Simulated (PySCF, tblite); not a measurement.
**Dimethyl(thiophen-2-yl)phosphine oxide (C6H9OPS): geometry, infrared bands and NMR shifts**

What infrared bands and NMR shifts should Dimethyl(thiophen-2-yl)phosphine oxide (C6H9OPS) (`CP(C)(=O)c1cccs1`) show?

Programs: tblite 0.8.0 and PySCF 2.14.0, with density-fitted response routines of our own. Each step states its level of theory. These are calculated values for one molecule in the gas phase, unless marked as measured. Atoms count from 0, in the outputs and in this text.

**1. The molecule as given**

18 atoms, charge 0, multiplicity 1; geometry from: force field or distance geometry start.

Bonds of the start (Å): C0–P1 1.79, P1–C2 1.79, P1–O3 1.51, P1–C4 1.80, C4–C5 1.34, C5–C6 1.36, C6–C7 1.36, C7–S8 1.90, S8–C4 1.89, C0–H9 1.14, C0–H10 1.12, C0–H11 1.11, C2–H12 1.12, C2–H13 1.11, C2–H14 1.11, C5–H15 1.12, C6–H16 1.11, C7–H17 1.08.

**2. Geometry optimisation with GFN2-xTB**

The job: settings as JSON, then the geometry in Å.

```
{"job": {"kind": "relax", "xc": "GFN2-xTB", "basis": "xTB"}, "charge": 0, "multiplicity": 1}
C     -1.890200    -1.391200    -0.088800
P     -1.152200     0.168700     0.399200
C     -1.818000     1.464700    -0.643900
O     -1.467900     0.556700     1.821700
C      0.635000     0.162600     0.152600
C      1.519600    -0.548100     0.867500
C      2.830700    -0.414400     0.517100
C      3.083000     0.427800    -0.522700
S      1.478300     1.177900    -1.200800
H     -3.024900    -1.313700    -0.051900
H     -1.647000    -1.689400    -1.135700
H     -1.640300    -2.235800     0.594600
H     -2.938900     1.402800    -0.639200
H     -1.458900     2.434200    -0.231200
H     -1.439000     1.311700    -1.670600
H      1.206300    -1.202500     1.718500
H      3.653800    -0.943300     1.039100
H      4.061900     0.637500    -0.937300
```

The run is started by

```bash
> OMP_NUM_THREADS=1 python probes_run.py task.json out
```

The driver reads the jobs from task.json and runs them one after another.

**Question.** This job is followed by: GFN2-xTB harmonic vibrations, gas phase; GIAO PBE0/pcSseg-1 NMR shielding, non-relativistic, gas phase. What will the session give for the following? strongest single infrared mode (GFN2-xTB); zero-point energy (GFN2-xTB); 13C shifts against TMS (PBE0/pcSseg-1, means over atoms taken as alike); 1H shifts against TMS (PBE0/pcSseg-1, means over atoms taken as alike); 31P shifts against H3PO4 (PBE0/pcSseg-1); 17O shifts against H2O (PBE0/pcSseg-1); 33S shifts against CS2 (PBE0/pcSseg-1); surface potential, 1st and 99th percentile.

The runs gave:

| quantity | value |
| --- | --- |
| strongest single infrared mode (GFN2-xTB) | 1268 cm⁻¹, 222 km/mol |
| zero-point energy (GFN2-xTB) | 83.7 kcal/mol |
| 13C shifts against TMS (PBE0/pcSseg-1, means over atoms taken as alike) | 147.3, 141.3, 140.5, 131.9, 25.1 ppm |
| 1H shifts against TMS (PBE0/pcSseg-1, means over atoms taken as alike) | 7.94, 7.52, 7.27, 1.53 ppm |
| 31P shifts against H3PO4 (PBE0/pcSseg-1) | -3.7 ppm |
| 17O shifts against H2O (PBE0/pcSseg-1) | 96.6 ppm |
| 33S shifts against CS2 (PBE0/pcSseg-1) | 229 ppm |
| measured, and computed on the same scale | P1 δ 29.2, -3.7 ppm |
| surface potential, 1st and 99th percentile | -2.28 V and 1.24 V |

In words: The optimisation took 114 steps and gained 1.069 eV; among the close pairs (by a distance rule), C7–S8 changed most, from 1.897 to 1.717 Å. No mode is imaginary among the 48: a minimum at this level. The strongest single mode, at 1268 cm⁻¹, moves mainly O3 and P1. Unscaled tight-binding wavenumbers are off by several per cent, some by more. Its intensities can rank the bands wrongly. At PBE0/pcSseg-1: Shielding is most anisotropic at S8 (span 275 ppm, paramagnetic term -785 ppm). The one measured 31P shift is missed by -32.9 ppm (computed less measured, unscaled). Vibration, temperature and solvent are missing from the calculation, and it holds one conformer, so part of the miss against the measured shifts is not the functional's. NICS(1)zz of -27 ppm above the planar ring from C4 marks a diatropic (aromatic) ring current. By nearest atom (PBE0/pcSseg-1), the HOMO sits on C4, C7 about 29 % each; C6 13 % and the LUMO on C4, C7 about 21 % each; S8 19 %.

**Sources of the measured values.**

From supporting information or article, doi 10.1039/c3ra43764g, for a solution: 31P shift of P1 in CDCl3 against 85 % H3PO4 29.18 ppm.

Cost: one of the runs behind this, the PBE0/pcSseg-1 NMR shielding run (18 atoms in its input), took 60 s (wall time) on one thread (processor not recorded).
